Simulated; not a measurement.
# Ta2O3: one candidate structure, part 2 of 4

Aim: relax Ta2O3 from this start, structure listed in a database for this formula (C2/m, No. 12), and see where it ends.

DFT r2SCAN, scalar-relativistic, plane waves, PAW.

### 3 Rough relaxation on the coarse mesh

Changes to input.yaml since step 2:

```diff
@@ -29 +29,6 @@
   eigenvalues: true
+relax:
+  adjacent_minimum: "off"
+  f_tol: 0.04
+  max_steps: 70
+  cell: { stress_tol: 0.4 }
```

Started as:

```console
$ dft run input.yaml --threads 1 --pin off --max-ram 3072MiB --backend cpu --events-out ev --progress --plain --runs-dir out
```

The log of the run:

```text
Warning: RAYON_NUM_THREADS=1 ignored (pool sized by the plan → 1); use --threads N
basis.fft_grid_basis auto: the FFT boxes are laid along the combinations [[1, -1, 0], [0, 1, 0], [0, 0, 1]] of the cell's own vectors, 2.838, 6.127 and 7.596 Å long. The dense box has 24×45×60 points. Along the cell's own vectors, as sized, it would have 45×45×60, 1.88 times as many. Of the 4 symmetry operations that the crystal satisfies within crystal.symmetry.tolerance (time reversal apart; of a slab, those that keep its plane) the dense box along the cell's own vectors carries 4, and the one as laid loses 2 of those. basis.fft_grid_basis: typed keeps the cell's own vectors: state it where this run's energies or levels are differenced outside the engine with another run's, or held beside a run that keeps those vectors.
Engine: dft, aarch64-unknown-linux-gnu
Pseudopotentials: kind: paw
Pseudopotential: Ta, paw, valence charge 13, recommended cutoff 500 eV (meta_gga), Ta.paw
Pseudopotential: O, paw, valence charge 6, recommended cutoff 500 eV (meta_gga), O.paw
Functional definition: r2SCAN
  parameter k0 = 0.174
  parameter k1 = 0.065
  parameter a1 = 4.9479
  exchange = r2scan_x(k0 = k0, k1 = k1, a1 = a1)
  correlation = r2scan_c
Crystal: 10 atoms, lattice volume = 117.531 Å³
Basis set: ecut = 500 eV, 2961 PW (Γ), FFT grids on a1−a2, a2, a3, exchange–correlation on 96×180×240 points (64 copies of the dense FFT grid, shifted against one another)
Bands: 54, of which v1, the nominal top of the filled ones, is band 44 counted from 1 (43 counted from 0)
Symmetry: 4 space group operations
Space group: C2/m (ITA 12), of the structure as read, at distance tolerance 4.9e-5 Å
k-points: 47 of 144
Non-local potential: Ta, projectors of the file, l = 0: 3, l = 1: 2, l = 2: 2, l = 3: 1
Non-local potential: O, projectors of the file, l = 0: 2, l = 1: 2, l = 2: 1
PAW form: soft (Blöchl's): semilocal exchange-correlation on the pseudo side does not see the compensation charge
PAW frozen core: Ta, regenerated for the run's functional (the file was generated under x = pbe(κ = 0.804, μ = 0.2195149727645171), c = pbe(β = 0.06672455060314922))
PAW frozen core: O, regenerated for the run's functional (the file was generated under x = pbe(κ = 0.804, μ = 0.2195149727645171), c = pbe(β = 0.06672455060314922))
PAW one-centre angular grid: Ta, 590 points (default); XC on 160 Gauss nodes
PAW one-centre angular grid: O, 302 points (default); XC on 160 Gauss nodes
Initial density: superposition of atomic densities (neutral atoms: chi_scale 0, normalization atom), corrected by the library's trained network
Initial wavefunctions: pseudopotential atomic-orbital guess
Functional: x = r2scan, c = r2scan; τ floored in thin density (d = 2e-4 eV/Å³)
SCF iter   1: F=-43196.790872 eV  HF=-43196.738361 eV  |F-HF|=5.25e-2  |Δ(HF+E_count)|=         —  Δρ=1.71e-2  dr2=4.07e-1  dr2_τ=5.44e-1  ethr=1.77e-3  ⟨swp⟩=6.9  Hψ=10583  notcnv=0
preconditioner: auto → LDOS  [metal: Δε(μ)=0.092 eV  Ē_g=11.840 eV  σ=0.100 eV  W_gap=0.48  n_scr=34 (ndim 8)  ℏωp=25.6 eV  f_vac=0.044  D(μ)=1.00/eV (n_scr^D=6)  β→1.0]
SCF iter   2: F=-43196.372403 eV  HF=-43197.205312 eV  |F-HF|=8.33e-1  |Δ(HF+E_count)|=   4.67e-1  Δρ=2.69e-2  dr2=9.21e-1  dr2_τ=9.16e-2  ethr=4.63e-4  ⟨swp⟩=3.1  Hψ=5644  notcnv=0  defer=164  recentre
SCF iter   3: F=-43196.957181 eV  HF=-43197.008996 eV  |F-HF|=5.18e-2  |Δ(HF+E_count)|=   1.96e-1  Δρ=7.56e-3  dr2=7.52e-2  dr2_τ=2.84e-3  ethr=4.63e-4  ⟨swp⟩=3.3  Hψ=5185  notcnv=0  defer=173
SCF iter   4: F=-43196.998568 eV  HF=-43196.999887 eV  |F-HF|=1.32e-3  |Δ(HF+E_count)|=   9.11e-3  Δρ=1.19e-3  dr2=1.92e-3  dr2_τ=2.62e-4  ethr=8.55e-5  ⟨swp⟩=2.0  Hψ=4113  notcnv=0  defer=167
SCF iter   5: F=-43196.999675 eV  HF=-43196.999794 eV  |F-HF|=1.19e-4  |Δ(HF+E_count)|=   9.28e-5  Δρ=4.03e-4  dr2=1.90e-4  dr2_τ=1.56e-5  ethr=2.18e-6  ⟨swp⟩=2.2  Hψ=4213  notcnv=0  defer=167
SCF iter   6: F=-43196.999762 eV  HF=-43196.999785 eV  |F-HF|=2.28e-5  |Δ(HF+E_count)|=   8.84e-6  Δρ=2.00e-4  dr2=4.00e-5  dr2_τ=6.08e-6  ethr=2.16e-7  ⟨swp⟩=2.0  Hψ=3815  notcnv=0  defer=167
SCF iter   7: F=-43196.999791 eV  HF=-43196.999791 eV  |F-HF|=6.99e-7  |Δ(HF+E_count)|=   5.55e-6  Δρ=6.16e-5  dr2=2.50e-6  dr2_τ=3.22e-7  ethr=4.55e-8  ⟨swp⟩=2.0  Hψ=3666  notcnv=0  defer=167
SCF iter   8: F=-43196.999793 eV  HF=-43196.999793 eV  |F-HF|=1.95e-8  |Δ(HF+E_count)|=   1.74e-6  Δρ=1.91e-5  dr2=2.72e-7  dr2_τ=5.56e-8  ethr=2.84e-9  ⟨swp⟩=2.0  Hψ=3947  notcnv=0  defer=167
SCF iter   9: F=-43196.999793 eV  HF=-43196.999793 eV  |F-HF|=6.91e-9  |Δ(HF+E_count)|=   1.42e-7  Δρ=6.39e-6  dr2=2.61e-8  dr2_τ=5.78e-9  ethr=1.14e-10  ⟨swp⟩=12.9  Hψ=12039  notcnv=0
SCF 1 converged in 9 iterations: F = -43196.999793 eV  dr2 = 2.61e-8
relax step   1: F+E_penalty+E_count = -43196.99979269 eV  Δ(F+E_penalty+E_count) = +0.000e0 eV  max|allowed force component| = 2.910e-1 eV/Å  Δτ_max = 0.0000 Å  P = -6.983 GPa  Ω = 117.531 Å³  (9 SCF iters, dr2 threshold 1.00e-7 eV, accepted)
Crystal: 10 atoms, lattice volume = 111.992 Å³
Basis set: ecut = 500 eV, 2835 PW (Γ), FFT grids on a1−a2, a2, a3, exchange–correlation on 96×180×240 points (64 copies of the dense FFT grid, shifted against one another)
Initial density: handed on by an earlier stage of this run
Initial wavefunctions: those handed on with the density
iter 1 solved again at ethr=3.95e-4 eV; its pass at ethr=3.10e-3 eV (dr2=3.48e-1 eV) is discarded
SCF iter   1: F=-43196.625339 eV  HF=-43196.656511 eV  |F-HF|=3.12e-2  |Δ(HF+E_count)|=         —  Δρ=1.26e-2  dr2=3.52e-1  dr2_τ=1.04e0  ethr=3.95e-4  ⟨swp⟩=1.6  Hψ=16365  notcnv=0
preconditioner: auto → LDOS  [insulator: Δε(μ)=0.124 eV  Ē_g=11.816 eV  σ=0.100 eV  W_gap=0.62  n_scr=34 (ndim 8)  ℏωp=26.3 eV  f_vac=0.036  D(μ)=0.56/eV (n_scr^D=2)  ε∞_Penn≈5.9  β→1.0]
SCF iter   2: F=-43196.331017 eV  HF=-43197.050450 eV  |F-HF|=7.19e-1  |Δ(HF+E_count)|=   3.94e-1  Δρ=1.74e-2  dr2=7.91e-1  dr2_τ=3.86e-2  ethr=3.95e-4  ⟨swp⟩=4.4  Hψ=6513  notcnv=0  defer=1  recentre
SCF iter   3: F=-43196.813637 eV  HF=-43196.831725 eV  |F-HF|=1.81e-2  |Δ(HF+E_count)|=   2.19e-1  Δρ=4.61e-3  dr2=2.59e-2  dr2_τ=1.72e-3  ethr=3.95e-4  ⟨swp⟩=3.0  Hψ=5123  notcnv=0  defer=240
SCF iter   4: F=-43196.828319 eV  HF=-43196.829109 eV  |F-HF|=7.91e-4  |Δ(HF+E_count)|=   2.62e-3  Δρ=1.51e-3  dr2=1.73e-3  dr2_τ=3.01e-4  ethr=2.94e-5  ⟨swp⟩=2.0  Hψ=3620  notcnv=0  defer=243
SCF iter   5: F=-43196.829159 eV  HF=-43196.829226 eV  |F-HF|=6.70e-5  |Δ(HF+E_count)|=   1.17e-4  Δρ=3.95e-4  dr2=1.26e-4  dr2_τ=2.76e-5  ethr=1.96e-6  ⟨swp⟩=2.0  Hψ=3781  notcnv=0  defer=243
SCF iter   6: F=-43196.829230 eV  HF=-43196.829233 eV  |F-HF|=2.60e-6  |Δ(HF+E_count)|=   6.13e-6  Δρ=1.10e-4  dr2=7.79e-6  dr2_τ=1.54e-6  ethr=1.43e-7  ⟨swp⟩=2.0  Hψ=3973  notcnv=0  defer=243
SCF iter   7: F=-43196.829233 eV  HF=-43196.829234 eV  |F-HF|=3.91e-7  |Δ(HF+E_count)|=   1.24e-6  Δρ=3.97e-5  dr2=1.32e-6  dr2_τ=2.45e-7  ethr=1.14e-9  ⟨swp⟩=16.1  Hψ=15032  notcnv=0
SCF iter   8: F=-43196.829234 eV  HF=-43196.829234 eV  |F-HF|=3.18e-8  |Δ(HF+E_count)|=   2.37e-7  Δρ=1.24e-5  dr2=8.83e-8  dr2_τ=1.04e-8  ethr=1.14e-9  ⟨swp⟩=5.9  Hψ=10132  notcnv=0
SCF 2 converged in 8 iterations: F = -43196.829234 eV  dr2 = 8.83e-8
relax step   2: F+E_penalty+E_count = -43196.82923409 eV  Δ(F+E_penalty+E_count) = +1.706e-1 eV  max|allowed force component| = 1.828e0 eV/Å  Δτ_max = 0.0487 Å  P = +6.469 GPa  Ω = 111.992 Å³  energy of the carried Pulay correction = +3.509e-3 eV  (8 SCF iters, dr2 threshold 1.00e-6 eV, rejected (line search))
Crystal: 10 atoms, lattice volume = 114.563 Å³
Basis set: ecut = 500 eV, 2895 PW (Γ), FFT grids on a1−a2, a2, a3, exchange–correlation on 96×180×240 points (64 copies of the dense FFT grid, shifted against one another)
iter 1 solved again at ethr=2.34e-4 eV; its pass at ethr=3.10e-3 eV (dr2=2.06e-1 eV) is discarded
SCF iter   1: F=-43196.967516 eV  HF=-43196.948480 eV  |F-HF|=1.90e-2  |Δ(HF+E_count)|=         —  Δρ=1.04e-2  dr2=2.06e-1  dr2_τ=6.33e-1  ethr=2.34e-4  ⟨swp⟩=1.4  Hψ=15542  notcnv=0
preconditioner: auto → LDOS  [metal: Δε(μ)=0.057 eV  Ē_g=11.867 eV  σ=0.100 eV  W_gap=0.31  n_scr=34 (ndim 8)  ℏωp=26.0 eV  f_vac=0.043  D(μ)=0.91/eV (n_scr^D=6)  β→1.0]
SCF iter   2: F=-43196.849844 eV  HF=-43197.192772 eV  |F-HF|=3.43e-1  |Δ(HF+E_count)|=   2.44e-1  Δρ=1.19e-2  dr2=3.85e-1  dr2_τ=1.60e-2  ethr=2.34e-4  ⟨swp⟩=3.7  Hψ=5875  notcnv=0
SCF iter   3: F=-43197.079891 eV  HF=-43197.087142 eV  |F-HF|=7.25e-3  |Δ(HF+E_count)|=   1.06e-1  Δρ=2.40e-3  dr2=1.06e-2  dr2_τ=6.86e-4  ethr=2.34e-4  ⟨swp⟩=2.0  Hψ=4641  notcnv=0  defer=177
SCF iter   4: F=-43197.084614 eV  HF=-43197.084973 eV  |F-HF|=3.60e-4  |Δ(HF+E_count)|=   2.17e-3  Δρ=1.14e-3  dr2=9.24e-4  dr2_τ=1.67e-4  ethr=1.21e-5  ⟨swp⟩=2.0  Hψ=4406  notcnv=0  defer=177
SCF iter   5: F=-43197.085074 eV  HF=-43197.085080 eV  |F-HF|=5.54e-6  |Δ(HF+E_count)|=   1.07e-4  Δρ=2.37e-4  dr2=3.73e-5  dr2_τ=6.87e-6  ethr=1.05e-6  ⟨swp⟩=2.0  Hψ=3685  notcnv=0  defer=177
SCF iter   6: F=-43197.085087 eV  HF=-43197.085093 eV  |F-HF|=5.68e-6  |Δ(HF+E_count)|=   1.27e-5  Δρ=7.90e-5  dr2=7.89e-6  dr2_τ=8.30e-7  ethr=4.24e-8  ⟨swp⟩=2.0  Hψ=4412  notcnv=0  defer=177
SCF iter   7: F=-43197.085092 eV  HF=-43197.085093 eV  |F-HF|=7.90e-7  |Δ(HF+E_count)|=   6.66e-7  Δρ=3.49e-5  dr2=1.18e-6  dr2_τ=1.88e-7  ethr=8.96e-9  ⟨swp⟩=2.0  Hψ=3584  notcnv=0  defer=177
SCF iter   8: F=-43197.085093 eV  HF=-43197.085093 eV  |F-HF|=3.98e-8  |Δ(HF+E_count)|=   7.45e-8  Δρ=9.44e-6  dr2=3.41e-8  dr2_τ=4.26e-9  ethr=1.34e-9  ⟨swp⟩=2.0  Hψ=3582  notcnv=0  defer=177
SCF iter   9: F=-43197.085093 eV  HF=-43197.085093 eV  |F-HF|=2.53e-9  |Δ(HF+E_count)|=   4.97e-8  Δρ=2.15e-6  dr2=1.88e-9  dr2_τ=2.63e-10  ethr=7.27e-12  ⟨swp⟩=15.1  Hψ=13149  notcnv=0
SCF 3 converged in 9 iterations: F = -43197.085093 eV  dr2 = 1.88e-9
relax step   3: F+E_penalty+E_count = -43197.08509320 eV  Δ(F+E_penalty+E_count) = -8.530e-2 eV  max|allowed force component| = 6.974e-2 eV/Å  Δτ_max = 0.0120 Å  P = -0.486 GPa  Ω = 114.563 Å³  energy of the carried Pulay correction = +1.860e-3 eV  (9 SCF iters, accepted)
Crystal: 10 atoms, lattice volume = 114.347 Å³
Basis set: ecut = 500 eV, 2891 PW (Γ), FFT grids on a1−a2, a2, a3, exchange–correlation on 96×180×240 points (64 copies of the dense FFT grid, shifted against one another)
iter 1 solved again at ethr=1.19e-6 eV; its pass at ethr=3.10e-3 eV (dr2=1.04e-3 eV) is discarded
SCF iter   1: F=-43197.086100 eV  HF=-43197.086251 eV  |F-HF|=1.51e-4  |Δ(HF+E_count)|=         —  Δρ=7.46e-4  dr2=9.86e-4  dr2_τ=3.20e-3  ethr=1.19e-6  ⟨swp⟩=2.3  Hψ=12513  notcnv=0
preconditioner: auto → LDOS  [metal: Δε(μ)=0.094 eV  Ē_g=11.830 eV  σ=0.100 eV  W_gap=0.49  n_scr=34 (ndim 8)  ℏωp=26.0 eV  f_vac=0.041  D(μ)=0.80/eV (n_scr^D=2)  β→1.0]
SCF iter   2: F=-43197.085654 eV  HF=-43197.087023 eV  |F-HF|=1.37e-3  |Δ(HF+E_count)|=   7.73e-4  Δρ=7.02e-4  dr2=1.53e-3  dr2_τ=5.66e-5  ethr=1.12e-6  ⟨swp⟩=2.8  Hψ=4546  notcnv=0
SCF iter   3: F=-43197.086593 eV  HF=-43197.086613 eV  |F-HF|=1.99e-5  |Δ(HF+E_count)|=   4.10e-4  Δρ=1.80e-4  dr2=2.84e-5  dr2_τ=5.37e-6  ethr=1.12e-6  ⟨swp⟩=2.0  Hψ=4220  notcnv=0
SCF iter   4: F=-43197.086608 eV  HF=-43197.086610 eV  |F-HF|=2.54e-6  |Δ(HF+E_count)|=   2.62e-6  Δρ=7.62e-5  dr2=4.70e-6  dr2_τ=8.04e-7  ethr=3.22e-8  ⟨swp⟩=2.0  Hψ=4028  notcnv=0
SCF iter   5: F=-43197.086610 eV  HF=-43197.086610 eV  |F-HF|=1.01e-8  |Δ(HF+E_count)|=   1.60e-7  Δρ=2.03e-5  dr2=2.76e-7  dr2_τ=3.54e-8  ethr=1.14e-9  ⟨swp⟩=9.3  Hψ=12438  notcnv=0
SCF 4 converged in 5 iterations: F = -43197.086610 eV  dr2 = 2.76e-7
relax step   4: F+E_penalty+E_count = -43197.08661010 eV  Δ(F+E_penalty+E_count) = -1.517e-3 eV  max|allowed force component| = 3.229e-2 eV/Å  Δτ_max = 0.0040 Å  P = +0.078 GPa  Ω = 114.347 Å³  energy of the carried Pulay correction = +1.996e-3 eV  (5 SCF iters, dr2 threshold 1.00e-6 eV, accepted)
Initial wavefunctions: pseudopotential atomic-orbital guess (no wavefunctions were taken with the density)
iter 1 solved again at ethr=7.54e-8 eV; its pass at ethr=3.10e-3 eV (dr2=6.64e-5 eV) is discarded
SCF iter   1: F=-43197.084528 eV  HF=-43197.084526 eV  |F-HF|=2.11e-6  |Δ(HF+E_count)|=         —  Δρ=9.92e-5  dr2=1.32e-6  dr2_τ=6.57e-6  ethr=7.54e-8  ⟨swp⟩=4.1  Hψ=19008  notcnv=0
preconditioner: auto → LDOS  [metal: Δε(μ)=0.092 eV  Ē_g=11.832 eV  σ=0.100 eV  W_gap=0.48  n_scr=34 (ndim 8)  ℏωp=26.0 eV  f_vac=0.041  D(μ)=0.81/eV (n_scr^D=2)  β→1.0]
SCF iter   2: F=-43197.084529 eV  HF=-43197.084530 eV  |F-HF|=4.75e-7  |Δ(HF+E_count)|=   3.72e-6  Δρ=2.24e-5  dr2=5.37e-7  dr2_τ=4.59e-8  ethr=1.50e-9  ⟨swp⟩=2.1  Hψ=4539  notcnv=0
SCF iter   3: F=-43197.084529 eV  HF=-43197.084530 eV  |F-HF|=6.64e-7  |Δ(HF+E_count)|=   3.67e-8  Δρ=2.41e-5  dr2=7.32e-7  dr2_τ=6.52e-8  ethr=6.11e-10  ⟨swp⟩=3.4  Hψ=5081  notcnv=0
SCF iter   4: F=-43197.084529 eV  HF=-43197.084529 eV  |F-HF|=3.00e-8  |Δ(HF+E_count)|=   1.55e-7  Δρ=5.32e-6  dr2=3.45e-8  dr2_τ=8.19e-10  ethr=6.11e-10  ⟨swp⟩=2.0  Hψ=3734  notcnv=0
SCF iter   5: F=-43197.084529 eV  HF=-43197.084529 eV  |F-HF|=4.29e-10  |Δ(HF+E_count)|=   7.12e-9  Δρ=7.59e-7  dr2=6.08e-10  dr2_τ=3.78e-11  ethr=7.27e-12  ⟨swp⟩=6.5  Hψ=12344  notcnv=0
SCF 5 converged in 5 iterations: F = -43197.084529 eV  dr2 = 6.08e-10
relax step   5: F+E_penalty+E_count = -43197.08452944 eV  Δ(F+E_penalty+E_count) = +2.081e-3 eV  max|allowed force component| = 3.223e-2 eV/Å  Δτ_max = 0.0000 Å  P = +0.090 GPa  Ω = 114.347 Å³  stress off target by 1.23e-1 GPa  SCF on the basis re-selected at this cell (its energy is not comparable with the rows above)  (5 SCF iters)
basis re-selected at this cell: Δ(F+E_penalty+E_count) = +2.081e-3 eV, ΔP = +0.012 GPa vs the last step (what re-selecting the basis moved, of the pressure what is left beyond the Pulay correction that the steps carried, after the strain that the cell walked since its last selection, with what the two solves' SCF thresholds leave and, on support functions, any second-order correction that the steps lacked; it is no measure of the basis error at this ecutwfc). This SCF's stress stands 1.23e-1 GPa from its target on what of the cell is left free (relax.cell.stress_tol is 4.00e-1 GPa) and its largest allowed force component is 3.22e-2 eV/Å (relax.f_tol is 4.00e-2 eV/Å): within both
SCF converged after 5 iterations
Free energy (F): -43197.084529 eV
Harris-Foulkes:  -43197.084529 eV  (|F-HF|=4.29e-10)
Internal energy: -43197.080469 eV  (E = F + TS)
E sigma→0 (E₀):  -43197.082499 eV
Entropy (-TS):   -0.004061 eV (-0.406 meV/atom)
Fermi energy:    15.729833 eV
--- Per-component energies (eV) ---
  E_band       = -566.835325
  E_kinetic    = 2538.025345
  E_local      = -4744.674694  (includes V_loc(G=0)·N_el)
  E_nonlocal   = 345.000644
  E_hartree    = 1720.768065
  E_xc         = -1261.492295
  E_vxc        = -1525.129319  (∫ρ·V_xc dr)
  E_paw        = -34654.029515  (= ΣΔE_a)
  E_vpaw       = -706.173716  (= ΣTr[D̂ρ^β])
  E_aug_tail   = 0.006557  (compensation charges beyond the density's cutoff)
  E_vtau       = 84.574214  (kinetic-family band-sum trace: ∫τ·v_τ [+ j·A + Jᵃ·Aᵃ] dr)
  E_ewald      = -7137.467808
  E_core_change = -3.216767  (= ΣΔE_core)
  E_smearing   = -0.004061  (= −TS)
  E_closure    = 0.000000  (closes the sum)
  Σ components = -43197.084529   (vs F -43197.084529, Δ=0.00e0)
--- Forces (eV/Å), atoms counted from 1 ---
  atom   1  Ta    -0.01481377     0.00000000    -0.02350803
  atom   2  Ta     0.01481377    -0.00000000     0.02350803
  atom   3  Ta    -0.03223409     0.00000000     0.02692000
  atom   4  Ta     0.03223409    -0.00000000    -0.02692000
  atom   5  O     -0.00134106    -0.00000000     0.02146259
  atom   6  O      0.00134106     0.00000000    -0.02146259
  atom   7  O     -0.02752817    -0.00000000     0.00651966
  atom   8  O      0.02752817     0.00000000    -0.00651966
  atom   9  O     -0.01472433    -0.00000000    -0.00251911
  atom  10  O      0.01472433     0.00000000     0.00251911
  max |Σ_I F_I| component: 3.90e-18 eV/Å
--- Stress (GPa, compression-positive) ---
        0.115241       0.000000       0.023726
        0.000000       0.107883       0.000000
        0.023725       0.000000       0.046781
  P = ⅓ Tr σ = 0.0900 GPa (0.900 kbar)
--- Band table (eV; the first three rows and the last of 47) ---
  k-point 0: bands = ["-55.1713", "-55.1270", "-55.0843", "-55.0209", "-21.5872", "-21.4995", "-21.4788", "-21.2021", "-21.0516", "-20.9044", "-20.6706", "-20.6664", "-20.6459", "-20.5873", "-20.4547", "-20.4082", "-6.8597", "-6.1636", "-5.6204", "-5.3421", "-4.9775", "-4.9765", "6.0816", "6.3698", "7.3318", "8.2751", "8.5984", "8.7142", "9.1195", "9.3195", "9.5441", "9.5791", "9.6989", "10.5154", "10.7927", "10.8358", "11.0455", "11.6120", "11.6589", "11.7142", "12.6833", "12.8498", "13.4283", "14.9506", "16.3051", "16.5642", "16.9378", "17.3568", "18.3585", "18.8842", "18.9639", "18.9685", "19.8467", "19.8647"]
  k-point 1: bands = ["-55.1707", "-55.1284", "-55.0833", "-55.0211", "-21.5861", "-21.4970", "-21.4484", "-21.2650", "-21.0149", "-20.9158", "-20.6672", "-20.6603", "-20.6496", "-20.5912", "-20.4541", "-20.4085", "-6.7366", "-6.1874", "-5.6866", "-5.4186", "-4.9759", "-4.9657", "6.3092", "6.6588", "7.2599", "8.2094", "8.4917", "8.5465", "8.9534", "9.3813", "9.3919", "9.6776", "9.6792", "10.4608", "10.8246", "10.8783", "11.0755", "11.2261", "11.5538", "11.6326", "12.8126", "13.0411", "13.7143", "14.9108", "16.2698", "16.7278", "16.7774", "17.3606", "18.6980", "19.0426", "19.1477", "19.1984", "19.7360", "19.8202"]
  k-point 2: bands = ["-55.1701", "-55.1298", "-55.0823", "-55.0213", "-21.5849", "-21.4941", "-21.3719", "-21.3640", "-20.9842", "-20.9313", "-20.6602", "-20.6571", "-20.6540", "-20.5955", "-20.4535", "-20.4087", "-6.4761", "-6.3869", "-5.6141", "-5.5939", "-4.9696", "-4.9610", "6.7476", "6.8492", "7.3917", "7.7074", "8.3233", "8.5173", "8.8802", "9.0113", "9.5225", "9.5999", "10.3373", "10.4120", "10.4159", "10.8042", "11.1245", "11.2109", "11.2920", "11.5382", "13.0199", "13.0431", "14.4091", "14.4686", "16.2338", "16.6725", "16.9297", "17.3304", "19.1548", "19.2057", "19.2607", "19.5291", "19.6488", "19.8810"]
  k-point 46: bands = ["-55.1700", "-55.1294", "-55.0827", "-55.0215", "-21.5819", "-21.5012", "-21.3454", "-21.3388", "-21.0148", "-20.9585", "-20.6612", "-20.6578", "-20.6495", "-20.5936", "-20.4524", "-20.4079", "-6.3100", "-6.2832", "-5.6954", "-5.6216", "-5.0729", "-5.0661", "7.0585", "7.4293", "7.4505", "7.5018", "7.9119", "8.1394", "9.0314", "9.0995", "9.4718", "9.6548", "9.6896", "10.1295", "10.6973", "10.7157", "11.1019", "11.2035", "11.2725", "11.6323", "13.0595", "13.5765", "14.3210", "14.9875", "16.1118", "16.8593", "17.0383", "17.3612", "18.8458", "18.8729", "19.0922", "19.5341", "19.7067", "19.7333"]
--- Relaxed structure (4 steps of the walk, 3 accepted, 1 SCFs on fresh bases) ---
  F+E_penalty+E_count = -43197.08452944 eV   max|allowed force component| = 3.223e-2 eV/Å   (the final SCF, on the basis selected at the relaxed cell)
  cell:  # Å, volume = 114.3473 Å³
    - [5.90295622520683, -1.4066253140163463, -0.022337362017443973]
    - [5.90295622520683, 1.4066253140163463, -0.02233736201744398]
    - [-3.0654656252125307, -1.1250050613856473e-17, 6.897298276247537]
  atoms:
    - { symbol: Ta, position: [0.1645345277137587, 0.1645345277137587, 0.8458390867685728] }
    - { symbol: Ta, position: [0.8354654722862412, 0.8354654722862412, 0.15416091323142686] }
    - { symbol: Ta, position: [0.33990268872333024, 0.33990268872333024, 0.6422069181224995] }
    - { symbol: Ta, position: [0.6600973112766699, 0.6600973112766699, 0.35779308187750014] }
    - { symbol: O, position: [0.13755861098186933, 0.13755861098186933, 0.5564780606116444] }
    - { symbol: O, position: [0.8624413890181306, 0.8624413890181306, 0.4435219393883554] }
    - { symbol: O, position: [0.18559068495177447, 0.18559068495177447, 0.15396312925616287] }
    - { symbol: O, position: [0.8144093150482254, 0.8144093150482254, 0.8460368707438368] }
    - { symbol: O, position: [0.47327096337353225, 0.47327096337353225, 0.20784921328081374] }
    - { symbol: O, position: [0.5267290366264678, 0.5267290366264678, 0.792150786719186] }
```

It took 4.6 min on 1 thread of Arm Neoverse V1, shared host; peak memory 0.82 GiB.

Relaxation path:

| step | energy from step 1 (eV/cell) | largest force component (eV/Å) | pressure (GPa) | volume (Å³) |
| --- | --- | --- | --- | --- |
| 1 | 0.0000 | 0.2910 | -6.98 | 117.53 |
| 2 | 0.1706 | 1.8281 | 6.47 | 111.99 |
| 3 | -0.0853 | 0.0697 | -0.49 | 114.56 |
| 4 | -0.0868 | 0.0323 | 0.08 | 114.35 |
| 5 | -0.0847 | 0.0322 | 0.09 | 114.35 |

Step 1 is the start. Step 5 repeats the geometry before it on a plane-wave basis chosen anew for that cell, so its energy need not be comparable with the rows above. Step 2 was tried and not accepted.

Lengths and angles in the start's conventional setting:

|  | before | after | change |
| --- | --- | --- | --- |
| a (Å) | 11.921 | 11.806 | -1.0 % |
| b (Å) | 2.838 | 2.813 | -0.9 % |
| c (Å) | 7.596 | 7.548 | -0.6 % |
| β (°) | 113.83 | 114.18 | +0.3 % |
| volume (Å³/atom) | 11.75 | 11.43 | -2.7 % |
| shortest distance (Å) | 2.045 | 2.025 | -1.0 % |
| space group (0.01 Å) | C2/m | C2/m | same |

The run keeps the 4 symmetry operations of the start, so it could not have lowered the symmetry.

[end of part 2 of 4]
